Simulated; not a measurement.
# SiGePH+ (doublet): one geometry, many settings

What do other methods and options give for SiGePH+ (doublet) at this geometry, and how long do they take?

Method: the settings change from run to run; program: unnamed code, Gaussian basis.

19 further runs of the same task are left out: 9 that didn't finish, 10 set aside as unsound or not needed. Runs told in other sessions of the task aren't counted.

**1. The system**

The geometry is a PBE0/def2-TZVP stationary point (not a proven minimum) of the parent state, kept for this charge and spin. No spin-orbit coupling is included. The filled d shell of Ge may be among the frozen orbitals whatever the setting's name suggests.

4 atoms, charge 1, spin multiplicity 2.

Atoms are counted from 1 here; the program's logs count them from 0.

Bond lengths: P1–Ge2 2.700 Å, P1–Si3 2.196 Å, P1–H4 1.445 Å, Ge2–Si3 2.300 Å. Angles: Ge2–P1–Si3 54.9°, Ge2–P1–H4 57.1°, Si3–P1–H4 112.0°, P1–Ge2–Si3 51.3°, P1–Si3–Ge2 73.8°.

**2. MP2 on ROHF/STO-3G**

in.yaml reads:

```yaml
crystal:
  periodic: [false, false, false]
  atoms:
    - {symbol: P, position_ang: [0.000000, 0.740966, 1.629479]}
    - {symbol: Ge, position_ang: [0.000000, 0.156794, -1.006535]}
    - {symbol: Si, position_ang: [0.000000, -1.285717, 0.784652]}
    - {symbol: H, position_ang: [0.000000, 1.756057, 0.601480]}
basis:
  gaussian: {orbitals: STO-3G}
total_charge: 1
magnetization: {spin_polarized: false, initial_magnetization: 1}
correlation: {method: mp2, electrons: outside_noble_gas}
accuracy: high
```

Started as:

```console
$ dft run in.yaml --threads 1 --pin off --events-out ev --progress --plain --max-ram 2393MiB
```

Log:

```text
Functional definition: HF
  name "HF"
  cite "Fock, Z. Phys. 61, 126 (1930) doi:10.1007/BF01340294"
  parent pbe
  exchange = exact_x
  correlation = 0
607 factors; integrals over basis functions are off by at most 4.2e-8 eV
mean field evaluation 1: about -72775.2975 eV, gradient 2.1e1 eV
mean field evaluation 2: about -72775.3442 eV, gradient 2.1e1 eV
mean field evaluation 4: about -72777.5671 eV, gradient 1.3e0 eV
mean field evaluation 8: about -72777.6425 eV, gradient 2.2e-1 eV
mean field evaluation 16: about -72766.7945 eV, gradient 2.6e1 eV
mean field evaluation 32: about -72775.5113 eV, gradient 2.1e1 eV
mean field evaluation 64: about -72775.6269 eV, gradient 1.0e0 eV
mean field evaluation 96: about -72775.0715 eV, gradient 6.0e0 eV
mean field evaluation 128: about -72774.0280 eV, gradient 7.6e0 eV
mean field -72778.03574802 eV, -2674.5434830154 hartree, gradient 1.4e-8 eV, S^2 0.750000; 12 other end points of the search recorded, 0 dependent functions left out
mean field evaluation 160: about -72775.3443 eV, gradient 1.5e1 eV
unrestricted determinant -72778.74162888 eV, -2674.5694236585 hartree, S^2 1.6180
24 core orbitals not correlated, not the lowest: weight in the atoms' cores, before any rotation towards them, 0.833 or more for the frozen orbitals, at most 0.170 for the correlated occupied ones
reference -72778.03574802 eV, -2674.5434830154 hartree; 7, 6 occupied and 6, 7 virtual orbitals, 607 factors
second order -2.52275856 eV of doubles, -0.01615071 eV of singles
Total energy: -72780.57465729 eV, -2674.6367862100 hartree
```

Wall time 3.9 s (1 thread of Arm Neoverse V2, shared host).

**3. CCSD(T) on UHF/STO-3G**

Changes to in.yaml since step 2:

```diff
@@ -8,6 +8,7 @@
 basis:
-  gaussian: {orbitals: STO-3G}
+  gaussian: {orbitals: STO-3G, point_charges: [{charge: -1.00, position_ang: [4.780, -0.815, 0.237]}]}
 total_charge: 1
-magnetization: {spin_polarized: false, initial_magnetization: 1}
-correlation: {method: mp2, electrons: outside_noble_gas}
+magnetization: {spin_polarized: true, initial_magnetization: 1}
+correlation: {method: ccsd_t, electrons: all}
 accuracy: high
+scf: {lower_state_search: off}
```

The command is unchanged.

Log (excerpt; [...] marks lines left out):

```text
Functional definition: HF
  name "HF"
  cite "Fock, Z. Phys. 61, 126 (1930) doi:10.1007/BF01340294"
  parent pbe
[...]
607 factors; integrals over basis functions are off by at most 1.8e-8 eV
[...]
mean field -72781.73303799 eV, -2674.6793559154 hartree, gradient 2.4e-8 eV, S^2 1.618707; 0 other end points of the search recorded, 0 dependent functions left out
reference -72781.73303799 eV, -2674.6793559154 hartree; 31, 30 occupied and 6, 7 virtual orbitals, 607 factors
second order -2.70088078 eV of doubles, -0.00000000 eV of singles
cycle   1  -3.12844422 eV  change   -4.3e-1 eV  update   1.3e-1
[...]
cycle  47  -3.99020126 eV  change    2.8e-9 eV  update   5.6e-9
perturbative correction -0.25898045 eV, -0.0095173560 hartree
Total energy: -72785.98221969 eV, -2674.8355104630 hartree
Checks for a lower state left out: stability, starts, cluster_reference, orbital_swaps, neighbouring_geometries, increment
```

It took 11 s on 1 thread of Arm Neoverse V2, shared host.

From the report: ⟨S²⟩ of the determinant 1.619 (pure doublet: 0.75); correlation -4.2492 eV; T1 0.045; largest double amplitude 0.23. The determinant of CCSD(T) (⟨S²⟩ 1.62) is far from a pure spin state, so its energy mixes those of several spin states; high orders of coupled cluster remove much of that, low ones don't.

**4. HF (ROHF)/cc-pVDZ**

in.yaml reads:

```yaml
crystal:
  periodic: [false, false, false]
  atoms:
    - {symbol: P, position_ang: [0.000000, 0.740966, 1.629479]}
    - {symbol: Ge, position_ang: [0.000000, 0.156794, -1.006535]}
    - {symbol: Si, position_ang: [0.000000, -1.285717, 0.784652]}
    - {symbol: H, position_ang: [0.000000, 1.756057, 0.601480]}
basis:
  gaussian: {orbitals: cc-pVDZ}
total_charge: 1
magnetization: {spin_polarized: false, initial_magnetization: 1}
hamiltonian: {xc: hf}
output: {orbitals: {seedname: orbitals}}
```

Launched as before.

Log:

```text
Functional definition: HF
  name "HF"
  cite "Fock, Z. Phys. 61, 126 (1930) doi:10.1007/BF01340294"
  parent pbe
  exchange = exact_x
  correlation = 0
751 factors; integrals over basis functions are off by at most 1.3e-3 eV
mean field evaluation 1: about -73611.5070 eV, gradient 2.0e1 eV
mean field evaluation 2: about -73611.5158 eV, gradient 2.0e1 eV
mean field evaluation 4: about -73613.4901 eV, gradient 2.2e0 eV
mean field evaluation 8: about -73613.5410 eV, gradient 2.3e-1 eV
mean field evaluation 16: about -73612.1282 eV, gradient 7.6e0 eV
mean field evaluation 32: about -73612.5648 eV, gradient 5.5e0 eV
mean field evaluation 64: about -73612.9525 eV, gradient 6.0e-1 eV
mean field evaluation 96: about -73612.7440 eV, gradient 4.2e0 eV
mean field -73613.54343007 eV, -2705.2478240032 hartree, gradient 2.1e-5 eV, S^2 0.750000; 3 other end points of the search recorded, 0 dependent functions left out
reference -73613.54343007 eV, -2705.2478240032 hartree; 31, 30 occupied and 37, 38 virtual orbitals, 751 factors
Total energy: -73613.54343007 eV, -2705.2478240032 hartree
```

It took 4.2 s on 1 thread of Arm Neoverse V2, shared host.

**5. MRCISD+Q(5,4)/STO-3G**

Changes to in.yaml since step 4:

```diff
@@ -8,6 +8,6 @@
 basis:
-  gaussian: {orbitals: cc-pVDZ}
+  gaussian: {orbitals: STO-3G, fitting: {mean_field: def2-universal-jkfit}}
 total_charge: 1
 magnetization: {spin_polarized: false, initial_magnetization: 1}
-hamiltonian: {xc: hf}
-output: {orbitals: {seedname: orbitals}}
+hamiltonian: {pseudopotentials: {relativity: scalar}}
+correlation: {method: fic_mrcisd_q, electrons: outside_noble_gas, active_space: {window: {electrons: 5, orbitals: 4}, states: [{multiplicity: 2, weights: [1, 1]}], root: 0}}
```

Same command.

Log (excerpt; [...] marks lines left out):

```text
Functional definition: HF
  name "HF"
  cite "Fock, Z. Phys. 61, 126 (1930) doi:10.1007/BF01340294"
  parent pbe
[...]
540 factors; integrals over basis functions are off by at most 1.6e-2 eV
[...]
mean field -73265.21419861 eV, -2692.4469608529 hartree, gradient 2.9e-6 eV, S^2 0.750000; 12 other end points of the search recorded, 0 dependent functions left out
reference -73265.21419861 eV, -2692.4469608529 hartree; 31, 30 occupied and 6, 7 virtual orbitals, 540 factors
state -73266.02098557 eV, -2692.4766097270 hartree
state -73265.51711148 eV, -2692.4580926957 hartree
contracted CI cycle   1: correlation 0.00000000 eV, 0.0000000000 hartree, residual 1.00e1 eV
contracted CI cycle   2: correlation -2.99925576 eV, -0.1102206160 hartree, residual 2.73e0 eV
contracted CI cycle   3: correlation -3.30013433 eV, -0.1212776998 hartree, residual 8.85e-1 eV
[...]
contracted CI cycle   2: correlation -2.64289470 eV, -0.0971245890 hartree, residual 2.51e0 eV
contracted CI cycle   3: correlation -2.87599020 eV, -0.1056906904 hartree, residual 8.78e-1 eV
contracted CI cycle   4: correlation -2.90398369 eV, -0.1067194323 hartree, residual 3.08e-1 eV
contracted CI cycle   5: correlation -2.90761667 eV, -0.1068529417 hartree, residual 1.13e-1 eV
contracted CI cycle   6: correlation -2.90810466 eV, -0.1068708752 hartree, residual 4.69e-2 eV
contracted CI cycle   7: correlation -2.90819209 eV, -0.1068740880 hartree, residual 1.98e-2 eV
contracted CI cycle   8: correlation -2.90820814 eV, -0.1068746779 hartree, residual 7.65e-3 eV
contracted CI cycle   9: correlation -2.90821060 eV, -0.1068747683 hartree, residual 3.00e-3 eV
contracted CI cycle  10: correlation -2.90821099 eV, -0.1068747826 hartree, residual 1.27e-3 eV
state -73265.51711148 eV, -2692.4580926957 hartree; corrected -73268.76435474 eV, -2692.5774266846 hartree
Total energy: -73269.86468781 eV, -2692.6178631788 hartree
Relativity: scalar
```

It took 6.5 s on 1 thread of Arm Neoverse V2, shared host.

From the report: 12 determinants; active occupations (of the averaged states) 1.98, 1.49, 1.26, 0.27.

**6. CCSD on UHF/6-31G**

in.yaml reads:

```yaml
crystal:
  periodic: [false, false, false]
  atoms:
    - {symbol: P, position_ang: [0.000000, 0.740966, 1.629479]}
    - {symbol: Ge, position_ang: [0.000000, 0.156794, -1.006535]}
    - {symbol: Si, position_ang: [0.000000, -1.285717, 0.784652]}
    - {symbol: H, position_ang: [0.000000, 1.756057, 0.601480]}
basis:
  gaussian: {orbitals: 6-31G, point_charges: [{charge: 1.00, position_ang: [4.083, -0.017, -0.484]}]}
total_charge: 1
magnetization: {spin_polarized: true, initial_magnetization: 1}
correlation: {method: ccsd, electrons: valence}
```

The command is unchanged.

Log (excerpt; [...] marks lines left out):

```text
Functional definition: HF
  name "HF"
  cite "Fock, Z. Phys. 61, 126 (1930) doi:10.1007/BF01340294"
  parent pbe
[...]
562 factors; integrals over basis functions are off by at most 3.0e-4 eV
[...]
mean field -73598.96353494 eV, -2704.7120227399 hartree, gradient 2.6e-6 eV, S^2 1.299867; 22 other end points of the search recorded, 0 dependent functions left out
determinant -73598.96353494 eV, -2704.7120227399 hartree, with singles and doubles -73607.74293021 eV, -2705.0346595649 hartree
determinant -73598.78764625 eV, -2704.7055589495 hartree, with singles and doubles -73607.71563261 eV, -2705.0336563966 hartree
determinant -73597.84419692 eV, -2704.6708878261 hartree, with singles and doubles -73606.10024718 eV, -2704.9742920772 hartree
determinant -73597.61130288 eV, -2704.6623291281 hartree, with singles and doubles -73605.63922741 eV, -2704.9573499130 hartree
[...]
determinant -73598.78764625 eV, -2704.7055589495 hartree, with singles and doubles -73607.72407169 eV, -2705.0339665272 hartree
determinant -73598.72566323 eV, -2704.7032811156 hartree, with singles and doubles -73607.73498389 eV, -2705.0343675434 hartree
determinant -73598.72566323 eV, -2704.7032811156 hartree, with singles and doubles -73607.73606739 eV, -2705.0344073612 hartree
19 core orbitals not correlated: weight in the atoms' cores, before any rotation towards them, 1.000 or more for the frozen orbitals, at most 0.000 for the correlated occupied ones
reference -73598.96353494 eV, -2704.7120227399 hartree; 12, 11 occupied and 26, 27 virtual orbitals, 562 factors
second order -8.14535928 eV of doubles, -0.00000000 eV of singles
cycle   1  -8.79090421 eV  change   -1.9e-8 eV  update   3.1e-6
WARN: the results are in doubt because among natural orbitals full CI differs from the method by -0.080 eV
Total energy: -73607.75443915 eV, -2705.0350825108 hartree
In doubt: among natural orbitals full CI differs from the method by -0.080 eV
```

Run time: 33 s. Hardware: 1 thread of Arm Neoverse V2, shared host.

From the report: ⟨S²⟩ of the determinant 1.300 (pure doublet: 0.75); correlation -8.7909 eV; T1 0.058; largest double amplitude 0.11. The determinant of CCSD (⟨S²⟩ 1.30) is far from a pure spin state, so its energy mixes those of several spin states; that is harmless only where they are near-degenerate. Mind the lines of doubt at the end of the log.

**7. CCSD/cc-pVDZ**

in.yaml reads:

```yaml
crystal:
  periodic: [false, false, false]
  atoms:
    - {symbol: P, position_ang: [0.000000, 0.740966, 1.629479]}
    - {symbol: Ge, position_ang: [0.000000, 0.156794, -1.006535]}
    - {symbol: Si, position_ang: [0.000000, -1.285717, 0.784652]}
    - {symbol: H, position_ang: [0.000000, 1.756057, 0.601480]}
basis:
  gaussian: {orbitals: cc-pVDZ}
total_charge: 1
magnetization: {spin_polarized: false, initial_magnetization: 1}
hamiltonian: {xc: {name: r2SCAN}}
correlation: {method: ccsd, electrons: outside_noble_gas}
```

Launched as before.

Log (excerpt; [...] marks lines left out):

```text
Functional definition: r2SCAN
  name "r2SCAN"
  cite "Furness, Kaplan, Ning, Perdew & Sun, J. Phys. Chem. Lett. 11, 8208 (2020) doi:10.1021/acs.jpclett.0c02405"
  cite "Furness, Kaplan, Ning, Perdew & Sun, J. Phys. Chem. Lett. 11, 9248 (2020) doi:10.1021/acs.jpclett.0c03077"
  parent r2scan
[...]
751 factors; integrals over basis functions are off by at most 1.3e-3 eV
[...]
mean field -73688.72148182 eV, -2708.0105664476 hartree, gradient 3.0e-6 eV, S^2 0.750000; 8 other end points of the search recorded, 0 dependent functions left out
[...]
24 core orbitals not correlated: weight in the atoms' cores, before any rotation towards them, 0.999 or more for the frozen orbitals, at most 0.000 for the correlated occupied ones
reference -73612.83475513 eV, -2705.2217806796 hartree; 7, 6 occupied and 37, 38 virtual orbitals, 751 factors
second order -8.07719388 eV of doubles, -0.43483665 eV of singles
cycle   1  -8.22296431 eV  change    2.8e-1 eV  update   1.4e-1
[...]
cycle  16  -8.74721239 eV  change   -5.2e-6 eV  update   4.3e-6
WARN: the results are in doubt because among natural orbitals full CI differs from the method by -0.110 eV
Total energy: -73621.58196752 eV, -2705.5432348058 hartree
In doubt: among natural orbitals full CI differs from the method by -0.110 eV
```

It took 38 s on 1 thread of Arm Neoverse V2, shared host; peak memory 0.27 GiB.

From the report: correlation -8.7472 eV; T1 0.024; largest double amplitude 0.13. The orbitals are Kohn-Sham ones, so correlation energy and T1 don't compare with those on Hartree-Fock orbitals. Mind the lines of doubt at the end of the log.

**8. All runs side by side**

 † marks a result that the program doubts.

```
                                                           level         correlated  functions  energy (eV)   time
                                              MP2 on ROHF/STO-3G  outside noble gas         37  -72780.5747  3.9 s
                   CCSD(T) on UHF/STO-3G (beside a point charge)                all         37  -72785.9822   11 s
                                               HF (ROHF)/cc-pVDZ                            68  -73613.5434  4.2 s
MRCISD+Q(5,4)/STO-3G (lowest root of an average, relativity set)  outside noble gas         37  -73269.8647  6.5 s
                     CCSD on UHF/6-31G (beside a point charge) †            valence         57  -73607.7544   33 s
                             CCSD/cc-pVDZ (on r2SCAN orbitals) †  outside noble gas         68  -73621.5820   38 s
```

**9. What came out**

| quantity | value |
| --- | --- |
| runs | 6 |
| quickest | MP2 on ROHF/STO-3G, 3.9 s |
| slowest | CCSD/cc-pVDZ (on r2SCAN orbitals) †, 38 s |

In words: Total energies in different bases, with other cores or another treatment of relativity can't be set against each other. «valence» and «outside noble gas» are the program's key words; the logs give how many orbitals each freezes, and for Ga to Kr the 3d shell needn't follow the word's plain sense. CCSD/cc-pVDZ (on r2SCAN orbitals) † took 10 times as long as MP2 on ROHF/STO-3G; the jobs differ in more than the method.
